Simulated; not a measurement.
# BrClH₂OSSi: single points with varied inputs

How do the results and run time of BrClH₂OSSi respond when the settings are drawn wide?

Program: an electronic-structure code, Gaussian basis. Level of theory: the settings change from run to run. These are calculated values, not measurements.

## (1) The molecule

An earlier PBE0-D4 in a triple-zeta def2 set relaxation fixed the geometry.

SMILES `O[Si](S)(Cl)Br`, 7 atoms, charge 0, spin multiplicity 1.

Atoms are counted from 1 here; the program's logs count them from 0.

Bond lengths: O1–Si2 1.621 Å, O1–H6 0.959 Å, Si2–S3 2.104 Å, Si2–Cl4 2.042 Å, Si2–Br5 2.215 Å, S3–H7 1.344 Å. Angles: Si2–O1–H6 118.3°, O1–Si2–S3 104.4°, O1–Si2–Cl4 112.0°, O1–Si2–Br5 109.8°, S3–Si2–Cl4 111.3°, S3–Si2–Br5 113.4°, Cl4–Si2–Br5 106.0°, Si2–S3–H7 92.8°.

Coordinates:

```xyz
7
BrClH2OSSi
O    -1.3067    0.2861    0.9441
Si   -0.0854    0.0462   -0.0949
S     1.2867   -1.1367    0.9744
Cl   -0.7038   -0.8942   -1.7990
Br    0.7459    1.9954   -0.7390
H    -1.8942    1.0292    0.7917
H     2.0188   -1.3942   -0.1229
```

## (2) HSE06/STO-3G

Options: charge -1, multiplicity 2, relativity set to scalar.

File in.yaml:

```yaml
crystal:
  periodic: [false, false, false]
  atoms:
    - {symbol: O, position_ang: [-1.306732, 0.286114, 0.944125]}
    - {symbol: Si, position_ang: [-0.085427, 0.046242, -0.094927]}
    - {symbol: S, position_ang: [1.286701, -1.136682, 0.974426]}
    - {symbol: Cl, position_ang: [-0.703833, -0.894160, -1.798992]}
    - {symbol: Br, position_ang: [0.745866, 1.995403, -0.739025]}
    - {symbol: H, position_ang: [-1.894194, 1.029200, 0.791705]}
    - {symbol: H, position_ang: [2.018819, -1.394218, -0.122913]}
basis:
  gaussian: {orbitals: STO-3G}
total_charge: -1
magnetization: {spin_polarized: true, initial_magnetization: 1}
hamiltonian: {xc: {name: HSE06}, pseudopotentials: {relativity: scalar}}
```

On the command line:

```console
$ dft run in.yaml --threads 4 --pin off --events-out ev --progress --plain --max-ram 10444MiB
```

What it wrote:

```text
Functional definition: HSE06
  name "HSE06"
  cite "Heyd, Scuseria & Ernzerhof, J. Chem. Phys. 118, 8207 (2003) doi:10.1063/1.1564060"
  cite "Krukau, Vydrov, Izmaylov & Scuseria, J. Chem. Phys. 125, 224106 (2006) doi:10.1063/1.2404663"
  cite "Heyd & Scuseria, J. Chem. Phys. 120, 7274 (2004) doi:10.1063/1.1668634"
  cite "Ernzerhof & Perdew, J. Chem. Phys. 109, 3313 (1998) doi:10.1063/1.476928"
  cite "Perdew, Burke & Ernzerhof, Phys. Rev. Lett. 77, 3865 (1996) doi:10.1103/PhysRevLett.77.3865"
  parent pbe
  parameter a = 0.25
  parameter omega = 0.11/bohr
  # The whole range is PBE's own exchange, as in plane waves. The composition of these papers is wPBEh.
  exchange = pbe_x - a*pbe_x_sr(omega) + a*exact_x_sr(omega)
  correlation = pbe_c
571 factors; integrals over basis functions are off by at most 3.2e-5 eV
72 factors; integrals over basis functions are off by at most 1.9e-7 eV
mean field evaluation 1: about -102926.6277 eV, gradient 1.5e1 eV
mean field evaluation 2: about -102927.3784 eV, gradient 1.3e1 eV
mean field evaluation 4: about -102928.6841 eV, gradient 4.9e-1 eV
mean field evaluation 8: about -102928.7043 eV, gradient 8.9e-3 eV
mean field -102928.70433712 eV, -3782.5601168077 hartree, gradient 2.7e-5 eV, S^2 0.751207; 0 other end points of the search recorded, 0 dependent functions left out
reference -102928.70435665 eV, -3782.5601175252 hartree; 47, 46 occupied and 5, 6 virtual orbitals, 571 factors
Total energy: -102928.70435665 eV, -3782.5601175252 hartree
Relativity: scalar
```

Run time: 0.45 s. Hardware: 4 threads of AMD EPYC 9R45, shared host.

⟨S²⟩ 0.751.

## (3) PBE0/cc-pVTZ

in.yaml: that of step 2 with these lines changed.

```diff
@@ -11,5 +11,3 @@
 basis:
-  gaussian: {orbitals: STO-3G}
-total_charge: -1
-magnetization: {spin_polarized: true, initial_magnetization: 1}
-hamiltonian: {xc: {name: HSE06}, pseudopotentials: {relativity: scalar}}
+  gaussian: {orbitals: cc-pVTZ}
+hamiltonian: {xc: {name: PBE0}}
```

The command is unchanged.

What it wrote:

```text
Functional definition: PBE0
  name "PBE0"
  cite "Adamo & Barone, J. Chem. Phys. 110, 6158 (1999) doi:10.1063/1.478522"
  cite "Perdew, Burke & Ernzerhof, Phys. Rev. Lett. 77, 3865 (1996) doi:10.1103/PhysRevLett.77.3865"
  parent pbe
  parameter a = 0.25
  parameter kappa = 0.804
  parameter beta = 0.06672455060314922
  exchange = (1 - a)*pbe_x(kappa = kappa, mu = beta*pi^2/3) + a*exact_x
  correlation = pbe_c(beta = beta)
1567 factors; their error is unknown
mean field evaluation 1: about -103344.1901 eV, gradient 5.2e1 eV
mean field evaluation 2: about -103336.2773 eV, gradient 8.4e1 eV
mean field evaluation 4: about -103348.4165 eV, gradient 2.2e0 eV
mean field evaluation 8: about -103348.4249 eV, gradient 3.6e-2 eV
mean field evaluation 16: about -103348.7644 eV, gradient 5.7e-5 eV
mean field -103348.76435510 eV, -3797.9970377413 hartree, gradient 5.7e-5 eV, S^2 0.000000; 0 other end points of the search recorded, 0 dependent functions left out
reference -103348.76438284 eV, -3797.9970387609 hartree; 46, 46 occupied and 157, 157 virtual orbitals, 1567 factors
Total energy: -103348.76438284 eV, -3797.9970387609 hartree
```

It took 1.1 s on 4 threads of AMD EPYC 9R45, shared host; peak memory 0.61 GiB.

## (4) rPW86-PBE/pcseg-2

Set apart from the defaults: multiplicity 3, coordinates scaled by 0.96.

File in.yaml:

```yaml
crystal:
  periodic: [false, false, false]
  atoms:
    - {symbol: O, position_ang: [-1.254463, 0.274669, 0.906360]}
    - {symbol: Si, position_ang: [-0.082010, 0.044392, -0.091130]}
    - {symbol: S, position_ang: [1.235233, -1.091214, 0.935449]}
    - {symbol: Cl, position_ang: [-0.675680, -0.858393, -1.727033]}
    - {symbol: Br, position_ang: [0.716032, 1.915587, -0.709464]}
    - {symbol: H, position_ang: [-1.818426, 0.988032, 0.760037]}
    - {symbol: H, position_ang: [1.938066, -1.338449, -0.117997]}
basis:
  gaussian: {orbitals: pcseg-2}
magnetization: {spin_polarized: true, initial_magnetization: 2}
hamiltonian: {xc: {name: rPW86-PBE}}
```

The command is unchanged.

What it wrote:

```text
Functional definition: rPW86-PBE
  name "rPW86-PBE"
  cite "Murray, Lee & Langreth, J. Chem. Theory Comput. 5, 2754 (2009) doi:10.1021/ct900365q"
  cite "Perdew, Burke & Ernzerhof, Phys. Rev. Lett. 77, 3865 (1996) doi:10.1103/PhysRevLett.77.3865"
  parent pbe
  exchange = rpw86_x
  correlation = pbe_c
1405 factors; their error is unknown
mean field evaluation 1: about -103406.8060 eV, gradient 5.5e1 eV
mean field evaluation 2: about -103317.5268 eV, gradient 1.4e2 eV
mean field evaluation 4: about -103407.2907 eV, gradient 3.9e1 eV
mean field evaluation 8: about -103418.7762 eV, gradient 1.5e0 eV
mean field evaluation 16: about -103418.7166 eV, gradient 3.8e-2 eV
mean field evaluation 32: about -103415.9261 eV, gradient 1.3e1 eV
mean field evaluation 64: about -103417.4914 eV, gradient 2.4e0 eV
mean field -103418.71656287 eV, -3800.5677339617 hartree, gradient 1.3e-5 eV, S^2 2.004043; 8 other end points of the search recorded, 0 dependent functions left out
reference -103418.71667905 eV, -3800.5677382312 hartree; 47, 45 occupied and 156, 158 virtual orbitals, 1405 factors
Total energy: -103418.71667905 eV, -3800.5677382312 hartree
```

Wall time 7 s (4 threads of AMD EPYC 9R45, shared host); peak memory 0.59 GiB.

⟨S²⟩ 2.004.

## (5) B2GP-PLYP/aug-cc-pVTZ

Options: unrestricted orbitals, atoms shaken by 0.03 Å, the search for lower states set to off.

File in.yaml:

```yaml
crystal:
  periodic: [false, false, false]
  atoms:
    - {symbol: O, position_ang: [-1.329171, 0.358157, 0.937247]}
    - {symbol: Si, position_ang: [-0.126609, 0.088099, -0.128696]}
    - {symbol: S, position_ang: [1.270130, -1.129349, 0.964925]}
    - {symbol: Cl, position_ang: [-0.733232, -0.903562, -1.729198]}
    - {symbol: Br, position_ang: [0.752333, 1.950341, -0.775976]}
    - {symbol: H, position_ang: [-1.861007, 0.968121, 0.772419]}
    - {symbol: H, position_ang: [2.029004, -1.398198, -0.169030]}
basis:
  gaussian: {orbitals: aug-cc-pVTZ}
magnetization: {spin_polarized: true, initial_magnetization: 0}
hamiltonian: {xc: {name: B2GP-PLYP}}
scf: {lower_state_search: off}
output: {forces: true}
```

Same command.

What it wrote, shortened:

```text
Functional definition: B2GP-PLYP
  name "B2GP-PLYP"
  cite "Karton, Tarnopolsky, Lamère, Schatz & Martin, J. Phys. Chem. A 112, 12868 (2008) doi:10.1021/jp801805p"
  cite "Becke, Phys. Rev. A 38, 3098 (1988) doi:10.1103/PhysRevA.38.3098"
  cite "Lee, Yang & Parr, Phys. Rev. B 37, 785 (1988) doi:10.1103/PhysRevB.37.785"
[...]
1760 factors; integrals over basis functions are off by at most 7.3e-4 eV
[...]
mean field -103328.97574276 eV, -3797.2698196511 hartree, gradient 3.1e-6 eV, S^2 0.000000; 0 other end points of the search recorded, 0 dependent functions left out
25 core orbitals not correlated: weight in the atoms' cores, before any rotation towards them, 1.000 or more for the frozen orbitals, at most 0.000 for the correlated occupied ones
reference -103328.97588323 eV, -3797.2698248132 hartree; 21, 21 occupied and 255, 255 virtual orbitals, 1760 factors
second order -30.09299594 eV of doubles, -0.00000000 eV of singles
[...]
Total energy: -103339.80936177 eV, -3797.6679478063 hartree
Atom 0 at    -1.329171     0.358157     0.937247 Å, force     7.291485    -8.222420     2.010492 eV/Å
Atom 1 at    -0.126609     0.088099    -0.128696 Å, force     0.707093    -0.614683     1.800287 eV/Å
Atom 2 at     1.270130    -1.129349     0.964925 Å, force     0.365309     0.034326    -1.075697 eV/Å
Atom 3 at    -0.733232    -0.903562    -1.729198 Å, force    -0.598103    -0.711977    -1.343588 eV/Å
Atom 4 at     0.752333     1.950341    -0.775976 Å, force     0.338888     0.910367    -0.324115 eV/Å
Atom 5 at    -1.861007     0.968121     0.772419 Å, force    -7.446289     8.365390    -2.035268 eV/Å
Atom 6 at     2.029004    -1.398198    -0.169030 Å, force    -0.658383     0.238996     0.967889 eV/Å
Dipole moment:    -0.083966     0.143248    -0.153650 e Å
Checks for a lower state left out: starts, cluster_reference, orbital_swaps, neighbouring_geometries, increment
```

Wall time 20 s (4 threads of AMD EPYC 9R45, shared host); peak memory 1.9 GiB.

Largest force 11.383 eV/Å, dipole 1.09 D, ⟨S²⟩ 0.000.

## (6) PBE0-DH/aug-cc-pVTZ

This run has charge -1, multiplicity 2, atoms shaken by 0.03 Å.

File in.yaml:

```yaml
crystal:
  periodic: [false, false, false]
  atoms:
    - {symbol: O, position_ang: [-1.312365, 0.277383, 0.950863]}
    - {symbol: Si, position_ang: [-0.107174, 0.032197, -0.097121]}
    - {symbol: S, position_ang: [1.249626, -1.095681, 0.949974]}
    - {symbol: Cl, position_ang: [-0.724394, -0.867731, -1.846119]}
    - {symbol: Br, position_ang: [0.779206, 1.930334, -0.780282]}
    - {symbol: H, position_ang: [-1.863629, 0.972780, 0.768918]}
    - {symbol: H, position_ang: [2.027071, -1.387269, -0.070033]}
basis:
  gaussian: {orbitals: aug-cc-pVTZ}
total_charge: -1
magnetization: {spin_polarized: true, initial_magnetization: 1}
hamiltonian: {xc: {name: PBE0-DH}}
output: {forces: true}
```

Same command.

What it wrote, shortened:

```text
Functional definition: PBE0-DH
  name "PBE0-DH"
  cite "Brémond & Adamo, J. Chem. Phys. 135, 024106 (2011) doi:10.1063/1.3604569"
  cite "Perdew, Burke & Ernzerhof, Phys. Rev. Lett. 77, 3865 (1996) doi:10.1103/PhysRevLett.77.3865"
[...]
1755 factors; integrals over basis functions are off by at most 1.1e-3 eV
[...]
mean field -103340.57175325 eV, -3797.6959651764 hartree, gradient 5.0e-6 eV, S^2 0.750215; 9 other end points of the search recorded, 0 dependent functions left out
25 core orbitals not correlated: weight in the atoms' cores, before any rotation towards them, 1.000 or more for the frozen orbitals, at most 0.000 for the correlated occupied ones
reference -103340.57177281 eV, -3797.6959658953 hartree; 22, 21 occupied and 254, 255 virtual orbitals, 1755 factors
second order -32.71644219 eV of doubles, -0.00000000 eV of singles
[...]
Total energy: -103344.66132808 eV, -3797.8462542796 hartree
Atom 0 at    -1.312365     0.277383     0.950863 Å, force     2.060909    -2.610327     0.654667 eV/Å
Atom 1 at    -0.107174     0.032197    -0.097121 Å, force    -0.568200     0.335014    -0.652485 eV/Å
Atom 2 at     1.249626    -1.095681     0.949974 Å, force     0.135982    -0.564781     1.401357 eV/Å
Atom 3 at    -0.724394    -0.867731    -1.846119 Å, force    -0.001952    -0.115067     0.079117 eV/Å
Atom 4 at     0.779206     1.930334    -0.780282 Å, force     0.157777     0.388629    -0.101552 eV/Å
Atom 5 at    -1.863629     0.972780     0.768918 Å, force    -2.365203     2.742055    -0.549845 eV/Å
Atom 6 at     2.027071    -1.387269    -0.070033 Å, force     0.580688    -0.175523    -0.831259 eV/Å
Dipole moment:     0.531969     0.119459    -0.320320 e Å
```

Run time: 42 s. Hardware: 4 threads of AMD EPYC 9R45, shared host; peak memory 2 GiB.

Largest force 3.663 eV/Å, ⟨S²⟩ 0.750.

(Part 1 of 2 ends here.)
